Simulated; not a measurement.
# Ti3O4: relaxation and properties, part 2 of 2

Aim: for Ti3O4, relax cell and atoms, see whether it has a gap, which orbitals make up the states near it and how charge is shared and compare with the cell as listed.

DFT r2SCAN, scalar-relativistic, plane waves, PAW. Earlier steps stand in the parts before.

**4. Bands, states and charges**

File input.yaml:

```yaml
crystal:
  lattice:
    - [-2.0621795919, 2.0621795919, 4.0790667205]
    - [2.0621795919, -2.0621795919, 4.0790667205]
    - [2.0621795919, 2.0621795919, -4.0790667205]
  atoms:
    - { symbol: Ti, position: [0.25, 0.75, 0.5] }
    - { symbol: Ti, position: [0.5, 0.5, 0.0] }
    - { symbol: Ti, position: [0.75, 0.25, 0.5] }
    - { symbol: O, position: [0.0, 0.5, 0.5] }
    - { symbol: O, position: [0.2443998279, 0.2443998279, 0.0] }
    - { symbol: O, position: [0.5, 0.0, 0.5] }
    - { symbol: O, position: [0.7556001721, 0.7556001721, 0.0] }
basis:
  ecutwfc: 500
kpoints:
  mp_grid: { grid: [12, 12, 12] }
  band_path:
    path:
      - [[0.0, 0.0, 0.0], [0.0, 0.0, 0.5], [0.25, 0.25, 0.25], [0.0, 0.5, 0.0], [0.0, 0.0, 0.0], [0.5, 0.5, -0.5], [0.31389566, 0.68610434, -0.31389566]]
      - [[-0.31389566, 0.31389566, 0.31389566], [0.0, 0.0, 0.0]]
      - [[0.0, 0.0, 0.5], [-0.12779132, 0.12779132, 0.5]]
      - [[0.5, 0.5, -0.12779132], [0.5, 0.5, -0.5]]
    npoints: 14
hamiltonian:
  xc: r2scan
scf:
  occupations: { method: gaussian, width: 0.1 }
  n_extra_bands: 17
output:
  forces: true
  stress: true
  eigenvalues: true
  populations: true
  dos: { projected: true, de: 0.02, nscf_kmesh: { grid: [18, 18, 18] } }
  bader: true
  write_density: true
  write_potential: true
  elf: true
  volumetric_format: npy
```

Launch:

```bash
$ dft run input.yaml --threads 2 --pin off --max-ram 5120MiB --backend cpu --events-out ev --progress --plain --runs-dir out
```

Log:

```text
Warning: RAYON_NUM_THREADS=2 ignored (pool sized by the plan → 2); use --threads N
scf.n_extra_bands = 17 over 30 filled bands (N_el = 60.0): the run solves 47 bands
Engine: dft, aarch64-unknown-linux-gnu
Pseudopotentials: kind: paw
Pseudopotential: Ti, paw, valence charge 12, recommended cutoff 500 eV (meta_gga), Ti.paw
Pseudopotential: O, paw, valence charge 6, recommended cutoff 500 eV (meta_gga), O.paw
Functional definition: r2SCAN
  parameter k0 = 0.174
  parameter k1 = 0.065
  parameter a1 = 4.9479
  exchange = r2scan_x(k0 = k0, k1 = k1, a1 = a1)
  correlation = r2scan_c
Crystal: 7 atoms, lattice volume = 69.386 Å³
Basis set: ecut = 500 eV, 1775 PW (Γ), exchange–correlation on 160×160×160 points (64 copies of the dense FFT grid, shifted against one another)
Bands: 47, of which v1, the nominal top of the filled ones, is band 30 counted from 1 (29 counted from 0)
Symmetry: 16 space group operations
Space group: I4/mmm (ITA 139), of the structure as read, at distance tolerance 4.1e-5 Å
k-points: 163 of 1728
Non-local potential: Ti, projectors of the file, l = 0: 3, l = 1: 2, l = 2: 3, l = 3: 1
Non-local potential: O, projectors of the file, l = 0: 2, l = 1: 2, l = 2: 1
PAW form: soft (Blöchl's): semilocal exchange-correlation on the pseudo side does not see the compensation charge
PAW frozen core: Ti, regenerated for the run's functional (the file was generated under x = pbe(κ = 0.804, μ = 0.2195149727645171), c = pbe(β = 0.06672455060314922))
PAW frozen core: O, regenerated for the run's functional (the file was generated under x = pbe(κ = 0.804, μ = 0.2195149727645171), c = pbe(β = 0.06672455060314922))
PAW one-centre angular grid: Ti, 590 points (default); XC on 160 Gauss nodes
PAW one-centre angular grid: O, 302 points (default); XC on 160 Gauss nodes
Initial density: superposition of atomic densities (neutral atoms: chi_scale 0, normalization atom), corrected by the library's trained network
Initial wavefunctions: pseudopotential atomic-orbital guess
Functional: x = r2scan, c = r2scan; τ floored in thin density (d = 2e-4 eV/Å³)
SCF iter   1: F=—  HF=-9798.020028 eV  |F-HF|=—  |Δ(HF+E_count)|=         —  Δρ=2.19e-2  dr2=3.64e-1  dr2_τ=3.83e-1  ethr=1.77e-3  ⟨swp⟩=5.3  Hψ=31113  notcnv=0  defer=285
preconditioner: auto → LDOS  [metal: Δε(μ)=0.012 eV  Ē_g=13.573 eV  σ=0.100 eV  W_gap=0.07  n_scr=22 (ndim 8)  ℏωp=26.7 eV  f_vac=0.021  D(μ)=2.52/eV (n_scr^D=14)  β→1.0]
SCF iter   2: F=—  HF=-9798.283782 eV  |F-HF|=—  |Δ(HF+E_count)|=   2.64e-1  Δρ=1.64e-2  dr2=1.52e-1  dr2_τ=2.81e-2  ethr=6.07e-4  ⟨swp⟩=2.4  Hψ=14131  notcnv=0  defer=1405
SCF iter   3: F=—  HF=-9798.252168 eV  |F-HF|=—  |Δ(HF+E_count)|=   3.16e-2  Δρ=4.13e-3  dr2=1.10e-2  dr2_τ=1.32e-3  ethr=2.53e-4  ⟨swp⟩=2.0  Hψ=10230  notcnv=0  defer=1405
SCF iter   4: F=—  HF=-9798.250309 eV  |F-HF|=—  |Δ(HF+E_count)|=   1.86e-3  Δρ=7.37e-4  dr2=3.11e-4  dr2_τ=5.48e-5  ethr=1.83e-5  ⟨swp⟩=2.0  Hψ=11142  notcnv=0  defer=1384
SCF iter   5: F=—  HF=-9798.250280 eV  |F-HF|=—  |Δ(HF+E_count)|=   2.93e-5  Δρ=1.16e-4  dr2=5.74e-6  dr2_τ=9.12e-7  ethr=5.18e-7  ⟨swp⟩=2.4  Hψ=10430  notcnv=0  defer=1384
SCF iter   6: F=—  HF=-9798.250282 eV  |F-HF|=—  |Δ(HF+E_count)|=   2.29e-6  Δρ=2.67e-5  dr2=5.02e-7  dr2_τ=1.63e-8  ethr=9.57e-9  ⟨swp⟩=2.0  Hψ=9458  notcnv=0  defer=1384
SCF iter   7: F=-9798.250283 eV  HF=-9798.250283 eV  |F-HF|=7.81e-9  |Δ(HF+E_count)|=   1.35e-7  Δρ=4.67e-6  dr2=1.45e-8  dr2_τ=4.41e-9  ethr=1.67e-10  ⟨swp⟩=14.3  Hψ=50051  notcnv=0
SCF 1 converged in 7 iterations: F = -9798.250283 eV  dr2 = 1.45e-8
NSCF: frozen V_eff on 130 k-points
NSCF: frozen V_eff on 480 k-points
SCF converged after 7 iterations
Free energy (F): -9798.250283 eV
Harris-Foulkes:  -9798.250283 eV  (|F-HF|=7.81e-9)
Internal energy: -9798.238276 eV  (E = F + TS)
E sigma→0 (E₀):  -9798.244279 eV
Entropy (-TS):   -0.012007 eV (-1.715 meV/atom)
Fermi energy:    14.968558 eV
--- Per-component energies (eV) ---
  E_band       = -454.643657
  E_kinetic    = 1535.345239
  E_local      = -3506.394943  (includes V_loc(G=0)·N_el)
  E_nonlocal   = 209.736046
  E_hartree    = 1384.294491
  E_xc         = -578.083928
  E_vxc        = -828.302660  (∫ρ·V_xc dr)
  E_paw        = -3810.383345  (= ΣΔE_a)
  E_vpaw       = -687.779983  (= ΣTr[D̂ρ^β])
  E_aug_tail   = 0.004294  (compensation charges beyond the density's cutoff)
  E_vtau       = 54.158616  (kinetic-family band-sum trace: ∫τ·v_τ [+ j·A + Jᵃ·Aᵃ] dr)
  E_ewald      = -5031.867996
  E_core_change = -0.888135  (= ΣΔE_core)
  E_smearing   = -0.012007  (= −TS)
  E_closure    = 0.000000  (closes the sum)
  Σ components = -9798.250283   (vs F -9798.250283, Δ=0.00e0)
--- Forces (eV/Å), atoms counted from 1 ---
  atom   1  Ti    -0.00000000     0.00000000     0.00000000
  atom   2  Ti    -0.00000000     0.00000000     0.00000000
  atom   3  Ti     0.00000000     0.00000000     0.00000000
  atom   4  O      0.00000000     0.00000000     0.00000000
  atom   5  O      0.00000000    -0.00000000     0.00160418
  atom   6  O      0.00000000     0.00000000     0.00000000
  atom   7  O      0.00000000     0.00000000    -0.00160418
  max |Σ_I F_I| component: 1.73e-18 eV/Å
--- Stress (GPa, compression-positive) ---
        0.022246       0.000000       0.000000
        0.000000       0.022246       0.000000
       -0.000000       0.000000      -0.012412
  P = ⅓ Tr σ = 0.0107 GPa (0.107 kbar)
--- Band table (eV; the first three rows and the last of 163) ---
  k-point 0: bands = ["-45.7703", "-45.6575", "-45.5348", "-21.1785", "-21.1530", "-21.1530", "-21.0114", "-20.9586", "-20.9586", "-20.7430", "-20.7430", "-20.6095", "-8.0531", "-7.3217", "-6.7620", "-5.9768", "7.5228", "7.5975", "7.5975", "7.6884", "8.2006", "8.2006", "8.2182", "9.0671", "9.0671", "10.3511", "10.6546", "10.6546", "12.1545", "14.3127", "14.3127", "15.4446", "15.4584", "15.4584", "15.8429", "16.2323", "16.6400", "16.6400", "16.9384", "17.1222", "17.3740", "18.0585", "18.7950", "18.8701", "25.2951", "26.7764", "26.8451"]
  k-point 1: bands = ["-45.7662", "-45.6605", "-45.5358", "-21.2103", "-21.1320", "-21.1260", "-21.0596", "-20.9696", "-20.9170", "-20.7723", "-20.7372", "-20.6072", "-7.9818", "-7.2780", "-6.7260", "-5.9640", "7.3310", "7.4949", "7.6065", "7.7190", "7.7724", "8.2078", "8.5549", "8.7374", "8.9082", "10.2688", "10.4092", "10.5634", "12.4726", "14.3629", "14.3802", "15.4810", "15.4833", "15.6139", "16.1584", "16.3610", "16.6218", "16.6347", "17.0578", "17.1615", "17.5046", "18.1438", "18.8914", "19.1050", "25.4370", "26.1879", "26.9576"]
  k-point 2: bands = ["-45.7546", "-45.6685", "-45.5386", "-21.2678", "-21.1281", "-21.1014", "-21.0520", "-21.0114", "-20.8651", "-20.8391", "-20.7228", "-20.6034", "-7.7837", "-7.1578", "-6.6276", "-5.9286", "6.8697", "7.1797", "7.4115", "7.6444", "7.7488", "7.9942", "8.1801", "8.5093", "8.6621", "9.8807", "10.0394", "10.4295", "13.2101", "14.5166", "14.5730", "15.6172", "15.6733", "15.9222", "16.5846", "16.6113", "16.6496", "16.8879", "16.9235", "17.7339", "17.8506", "18.3310", "19.1423", "19.7769", "25.2174", "25.8167", "26.4906"]
  k-point 162: bands = ["-45.7483", "-45.6584", "-45.5566", "-21.2270", "-21.2270", "-21.0970", "-20.9530", "-20.8181", "-20.8181", "-20.8081", "-20.8081", "-20.7624", "-7.6728", "-7.5516", "-6.4474", "-6.4440", "7.0830", "7.3212", "7.3212", "7.6164", "9.0179", "9.0179", "9.2482", "9.3877", "9.3877", "9.6607", "10.2018", "10.2018", "12.4733", "12.5124", "12.5124", "14.9463", "16.0519", "16.4445", "16.4590", "16.4590", "17.0011", "17.0011", "17.1187", "17.1867", "17.1908", "17.5395", "17.7708", "22.3460", "23.0670", "25.1699", "26.6766"]
--- Löwdin populations: 7 sites ---
  site symbol       q [e]
     0     Ti     10.9747
     1     Ti     10.9889
     2     Ti     10.9747
     3      O      6.7295
     4      O      6.6969
     5      O      6.7295
     6      O      6.6969
  spilling = 0.003480 (of n_electrons = 60.000000)
--- Bader charges: 7 sites ---
  site symbol  charge [e]  shift [e]
     0     Ti      1.8632     0.0008
     1     Ti      1.8266     0.0006
     2     Ti      1.8632     0.0008
     3      O     -1.3490     0.0006
     4      O     -1.4275     0.0005
     5      O     -1.3490     0.0006
     6      O     -1.4275     0.0005
  estimated error of the sums over rays = 4.9e-4 e
```

It took 1.9 min on 2 threads of Arm Neoverse V2, shared host; peak memory 1.4 GiB.

By site:

```
atom  Löwdin electrons  Bader charge (e)  Bader volume (Å³)
 Ti1             10.97             +1.86                7.9
 Ti2             10.99             +1.83                8.1
 Ti3             10.97             +1.86                7.9
  O4              6.73             -1.35               12.0
  O5              6.70             -1.43               10.8
  O6              6.73             -1.35               12.0
  O7              6.70             -1.43               10.8
```

The Löwdin counts miss 0.21 of the 60 electrons, which the atomic orbitals do not span, so they are no charges.

From bands.tsv, the levels nearest the Fermi level at the path's corners, in eV from the Fermi level:

```tsv
point	band 27	band 28	band 29	band 30	band 31	band 32	band 33	band 34
Γ	-4.31	-4.31	-2.81	-0.66	-0.66	0.48	0.49	0.49
X	-5.75	-3.98	0.79	0.79	1.03	1.13	1.22	1.31
P	-5.36	-4.00	1.00	1.00	1.02	1.19	1.21	1.22
N	-5.59	-4.50	-1.15	0.31	0.37	0.51	0.69	1.08
Γ	-4.31	-4.31	-2.81	-0.66	-0.66	0.48	0.49	0.49
M	-4.77	-4.77	-2.50	-2.46	-2.46	-0.02	1.08	1.48
S	-5.25	-4.78	-1.95	-0.45	-0.38	0.89	1.17	1.42
S0	-5.25	-4.78	-1.95	-0.45	-0.38	0.89	1.17	1.42
Γ	-4.31	-4.31	-2.81	-0.66	-0.66	0.48	0.49	0.49
X	-5.75	-3.98	0.79	0.79	1.03	1.13	1.22	1.31
R	-5.68	-4.16	-0.13	-0.02	0.62	1.34	1.56	1.58
G	-5.68	-4.16	-0.13	-0.02	0.62	1.34	1.56	1.58
M	-4.77	-4.77	-2.50	-2.46	-2.46	-0.02	1.08	1.48
```

Counts of states by energy window (eV from the Fermi level), total and by projection:

| from | to | total | Ti 3d | O 2p |
| --- | --- | --- | --- | --- |
| -8 | -7 | 8.08 | 1.51 | 6.25 |
| -7 | -6 | 5.81 | 0.94 | 4.70 |
| -6 | -5 | 3.24 | 0.36 | 2.79 |
| -5 | -4 | 2.45 | 0.17 | 2.24 |
| -4 | -3 | 0.03 | 0.00 | 0.02 |
| -3 | -2 | 0.33 | 0.31 | 0.02 |
| -2 | -1 | 1.47 | 1.31 | 0.15 |
| -1 | 0 | 2.19 | 1.91 | 0.26 |
| 0 | 1 | 4.69 | 4.16 | 0.47 |
| 1 | 2 | 9.33 | 8.32 | 0.85 |
| 2 | 3 | 4.79 | 4.00 | 0.41 |
| 3 | 4 | 4.44 | 3.27 | 0.74 |
| 4 | 5 | 2.88 | 1.96 | 0.70 |
| 5 | 6 | 0.30 | 0.03 | 0.04 |

Below -8 eV lie 36 or so more states.

The maps below are laid out on this run's own conventional cell (a, b, c = 4.124, 4.124, 8.158 Å).

Density in a lattice plane of the grid's cell (edges 4.12 and 8.16 Å, at 0.000 of the third edge), which holds Ti and O.

Values in e/Å³, 12 rows by 6 columns:
```
 0.07  0.07  0.41  1.59  0.41  0.07
 1.59  0.44  0.39  2.20  0.39  0.44
 7.40  1.45  2.20 10.05  2.20  1.45
 1.19  0.42  0.43  2.20  0.43  0.42
 2.46  0.51  0.49  1.59  0.49  0.51
10.12  2.30  1.50  7.58  1.50  2.30
 2.46  0.51  0.49  1.59  0.49  0.51
 1.19  0.42  0.43  2.20  0.43  0.42
 7.40  1.45  2.20 10.05  2.20  1.45
 1.59  0.44  0.39  2.20  0.39  0.44
 0.07  0.07  0.41  1.59  0.41  0.07
 0.01  0.06  1.37  7.58  1.37  0.06
```
Columns run along the first of these edges and rows up along the second, over one cell in 6 and 12 even steps from the bottom left corner. Atoms in the plane (fractional): Ti at (0.50, 0.25), Ti at (0.00, 0.50), Ti at (0.50, 0.75), O at (0.50, 0.00), O at (0.00, 0.24), O at (0.50, 0.50), O at (0.00, 0.76).

ELF in the same plane.

Ten even steps from '0' (0.00) to '9' (0.82):
```
000499899400
320146764102
985102320158
899247574299
389254045298
897147574179
653112321135
221146764112
575289898247
045297279254
574289898257
221146764112
653112321135
897147574179
389254045298
899247574299
985102320158
320146764102
000499899400
001798289710
```
Columns run along the first of these edges and rows up along the second, over one cell in 12 and 20 even steps from the bottom left corner. Atoms in the plane (fractional): Ti at (0.50, 0.25), Ti at (0.00, 0.50), Ti at (0.50, 0.75), O at (0.50, 0.00), O at (0.00, 0.24), O at (0.50, 0.50), O at (0.00, 0.76).

Both are smooth fields of the valence electrons: close to the nuclei they are not physical.

Outside the cores ELF peaks at 0.83 in the shell around O, 0.6 Å from O.

**5. Back to the database's cell**

File input.yaml:

```yaml
crystal:
  lattice:
    - [-2.06590889, 2.06590889, 4.08913398]
    - [2.06590889, -2.06590889, 4.08913398]
    - [2.06590889, 2.06590889, -4.08913398]
  atoms:
    - { symbol: Ti, position: [0.25, 0.75, 0.5] }
    - { symbol: Ti, position: [0.5, 0.5, 0.0] }
    - { symbol: Ti, position: [0.75, 0.25, 0.5] }
    - { symbol: O, position: [0.0, 0.5, 0.5] }
    - { symbol: O, position: [0.24411514, 0.24411514, 0.0] }
    - { symbol: O, position: [0.5, 0.0, 0.5] }
    - { symbol: O, position: [0.75588486, 0.75588486, 0.0] }
basis:
  ecutwfc: 500
kpoints:
  mp_grid: { grid: [12, 12, 12] }
hamiltonian:
  xc: r2scan
scf:
  occupations: { method: gaussian, width: 0.1 }
output:
  forces: true
  stress: true
  eigenvalues: true
  populations: true
  write_density: true
  write_potential: true
  elf: true
  volumetric_format: npy
```

Launch:

```bash
$ dft run input.yaml --threads 2 --pin off --max-ram 5120MiB --backend cpu --events-out ev --progress --plain --runs-dir out
```

Log, cut to the lines that bear on the results:

```text
[...]
SCF converged after 7 iterations
Free energy (F): -9798.247936 eV
[...]
E sigma→0 (E₀):  -9798.241901 eV
Entropy (-TS):   -0.012071 eV (-1.724 meV/atom)
Fermi energy:    14.852702 eV
[...]
--- Forces (eV/Å), atoms counted from 1 ---
  atom   1  Ti    -0.00000000    -0.00000000    -0.00000000
  atom   2  Ti     0.00000000     0.00000000     0.00000000
  atom   3  Ti     0.00000000     0.00000000     0.00000000
  atom   4  O      0.00000000    -0.00000000    -0.00000000
  atom   5  O      0.00000000     0.00000000     0.08425629
  atom   6  O      0.00000000     0.00000000     0.00000000
  atom   7  O     -0.00000000     0.00000000    -0.08425629
[...]
--- Stress (GPa, compression-positive) ---
       -1.382941       0.000000       0.000000
        0.000000      -1.382941       0.000000
        0.000000      -0.000000      -1.958087
  P = ⅓ Tr σ = -1.5747 GPa (-15.747 kbar)
--- Band table (eV; the first three rows and the last of 163) ---
[...]
--- Löwdin populations: 7 sites ---
  site symbol       q [e]
     0     Ti     10.9710
     1     Ti     10.9857
     2     Ti     10.9710
     3      O      6.7319
     4      O      6.6995
     5      O      6.7319
     6      O      6.6995
  spilling = 0.003493 (of n_electrons = 60.000000)
```

Wall time 33 s (2 threads of Arm Neoverse V2, shared host); peak memory 0.9 GiB.

Site by site:

```
atom  Löwdin electrons
 Ti1             10.97
 Ti2             10.99
 Ti3             10.97
  O4              6.73
  O5              6.70
  O6              6.73
  O7              6.70
```

The Löwdin counts miss 0.21 of the 60 electrons, which the atomic orbitals do not span, so they are no charges.

Axes a, b and c in the maps are those of this run's conventional cell (a, b, c = 4.132, 4.132, 8.178 Å).

Density in a lattice plane of the grid's cell (edges 4.13 and 8.18 Å, at 0.000 of the third edge), which holds Ti and O.

Values in e/Å³, 12 rows by 6 columns:
```
 0.07  0.07  0.41  1.57  0.41  0.07
 1.60  0.44  0.39  2.18  0.39  0.44
 7.39  1.44  2.19 10.05  2.19  1.44
 1.17  0.41  0.42  2.18  0.42  0.41
 2.43  0.50  0.49  1.57  0.49  0.50
10.12  2.28  1.49  7.58  1.49  2.28
 2.43  0.50  0.49  1.57  0.49  0.50
 1.17  0.41  0.42  2.18  0.42  0.41
 7.39  1.44  2.19 10.05  2.19  1.44
 1.60  0.44  0.39  2.18  0.39  0.44
 0.07  0.07  0.41  1.57  0.41  0.07
 0.01  0.06  1.36  7.58  1.36  0.06
```
Columns run along the first of these edges and rows up along the second, over one cell in 6 and 12 even steps from the bottom left corner. Atoms in the plane (fractional): Ti at (0.50, 0.25), Ti at (0.00, 0.50), Ti at (0.50, 0.75), O at (0.50, 0.00), O at (0.00, 0.24), O at (0.50, 0.50), O at (0.00, 0.76).

ELF in the same plane.

Ten even steps from '0' (0.00) to '9' (0.82):
```
000499899400
320146764102
985102320158
899247574299
389254045298
897147574179
653112321135
221146764112
575289898247
045297279254
574289898257
221146764112
653112321135
897147574179
389254045298
899247574299
985102320158
320146764102
000499899400
001798289710
```
Columns run along the first of these edges and rows up along the second, over one cell in 12 and 20 even steps from the bottom left corner. Atoms in the plane (fractional): Ti at (0.50, 0.25), Ti at (0.00, 0.50), Ti at (0.50, 0.75), O at (0.50, 0.00), O at (0.00, 0.24), O at (0.50, 0.50), O at (0.00, 0.76).

Both are smooth fields of the valence electrons: close to the nuclei they are not physical.

Maxima of ELF outside the ion cores: 0.83 in the shell around O, 0.6 Å from O.

**6. Atoms relaxed in the listed cell**

input.yaml: that of step 5 with these lines changed.

```diff
@@ -25,6 +25,5 @@
   eigenvalues: true
-  populations: true
-  write_density: true
-  write_potential: true
-  elf: true
-  volumetric_format: npy
+relax:
+  adjacent_minimum: "off"
+  f_tol: 0.01
+  max_steps: 40
```

Launch:

```bash
$ dft run input.yaml --threads 2 --pin off --max-ram 5120MiB --backend cpu --events-out ev --progress --plain --runs-dir out
```

Log, cut to the lines that bear on the results:

```text
Warning: output.stress: scf.convergence.dr2_threshold = 1e-7 eV (the SCF's general default) is looser than the 7e-10 eV advised for a printed stress (1e-10 eV for each atom of the cell: 7). What an SCF threshold leaves in a stress goes as its square root, and in the free energy as the [...]
Warning: RAYON_NUM_THREADS=2 ignored (pool sized by the plan → 2); use --threads N
[...]
[... 4 set-up lines as earlier in the session ...]
[...]
Crystal: 7 atoms, lattice volume = 69.809 Å³
Basis set: ecut = 500 eV, 1775 PW (Γ), exchange–correlation on 160×160×160 points (64 copies of the dense FFT grid, shifted against one another)
Bands: 37, of which v1, the nominal top of the filled ones, is band 30 counted from 1 (29 counted from 0)
[... 2 set-up lines as earlier in the session ...]
[...]
  atom   4  O      0.00000000    -0.00000000     0.00000000
  atom   5  O      0.00000000    -0.00000000    -0.00030156
  atom   6  O      0.00000000     0.00000000    -0.00000000
  atom   7  O     -0.00000000     0.00000000     0.00030156
[...]
--- Stress (GPa, compression-positive) ---
       -1.304019       0.000000       0.000000
        0.000000      -1.304019      -0.000000
        0.000000      -0.000000      -1.495129
  P = ⅓ Tr σ = -1.3677 GPa (-13.677 kbar)
--- Band table (eV; the first three rows and the last of 163) ---
[...]
--- Relaxed structure (3 steps of the walk, 3 accepted, 0 SCFs on fresh bases) ---
  F+E_penalty+E_count = -9798.24845389 eV   max|allowed force component| = 2.359e-4 eV/Å
  atoms:
    - { symbol: Ti, position: [0.25000000000000006, 0.75, 0.5] }
    - { symbol: Ti, position: [0.5000000000000001, 0.5000000000000001, -1.1082095536010052e-34] }
    - { symbol: Ti, position: [0.75, 0.25000000000000006, 0.5] }
    - { symbol: O, position: [-7.575492776628767e-21, 0.5, 0.5] }
    - { symbol: O, position: [0.24486712412238595, 0.24486712412238595, 6.980120495454284e-35] }
    - { symbol: O, position: [0.5, -7.575492776628784e-21, 0.5] }
    - { symbol: O, position: [0.7551328758776142, 0.7551328758776142, 7.763059295205259e-35] }
```

It took 78 s on 2 threads of Arm Neoverse V2, shared host; peak memory 0.93 GiB.

Relaxation path:

```csv
step,energy from step 1 (eV/cell),largest force component (eV/Å)
1,0.0000,0.0841
2,-0.0004,0.0320
3,-0.0005,0.0002
```

Step 1 is the start.

**7. Outcome**

This closing draws on all 2 parts. Changes of volume or cell count from the first structure of part 1.

| quantity | value |
| --- | --- |
| relaxed cell (conventional) | a = 4.124 Å, b = 4.124 Å, c = 8.158 Å, α = 90.00°, β = 90.00°, γ = 90.00° |
| space group (0.01 Å) | I4/mmm (No. 139) |
| volume | 9.91 Å³/atom |
| formation energy (elements from runs with the same settings, not shown) | -3.03 eV/atom |
| gap | none (metal) |
| states at the Fermi level | 2.11 per eV per cell |
| Bader charges | Ti +1.83 to +1.86, O -1.43 to -1.35 e |
| listed cell | 0.3 meV/atom above the relaxed cell, -1.6 GPa, gap none (metal) |
| listed cell, atoms relaxed | 0.3 meV/atom above the relaxed cell, -1.4 GPa, gap none (metal) |

What this shows: The cell shrank by 0.6 % in volume on relaxing. Bands cross the Fermi level: a metal at this level of theory. Of the projected weight within 0.25 eV of the Fermi level, the largest part is Ti 3d (88 %). Bader charges reach 1.9 e, so charge transfer in this metal is strong. A spin-polarised run here lost its starting moments, which speaks against magnetism, though one start doesn't rule it out.
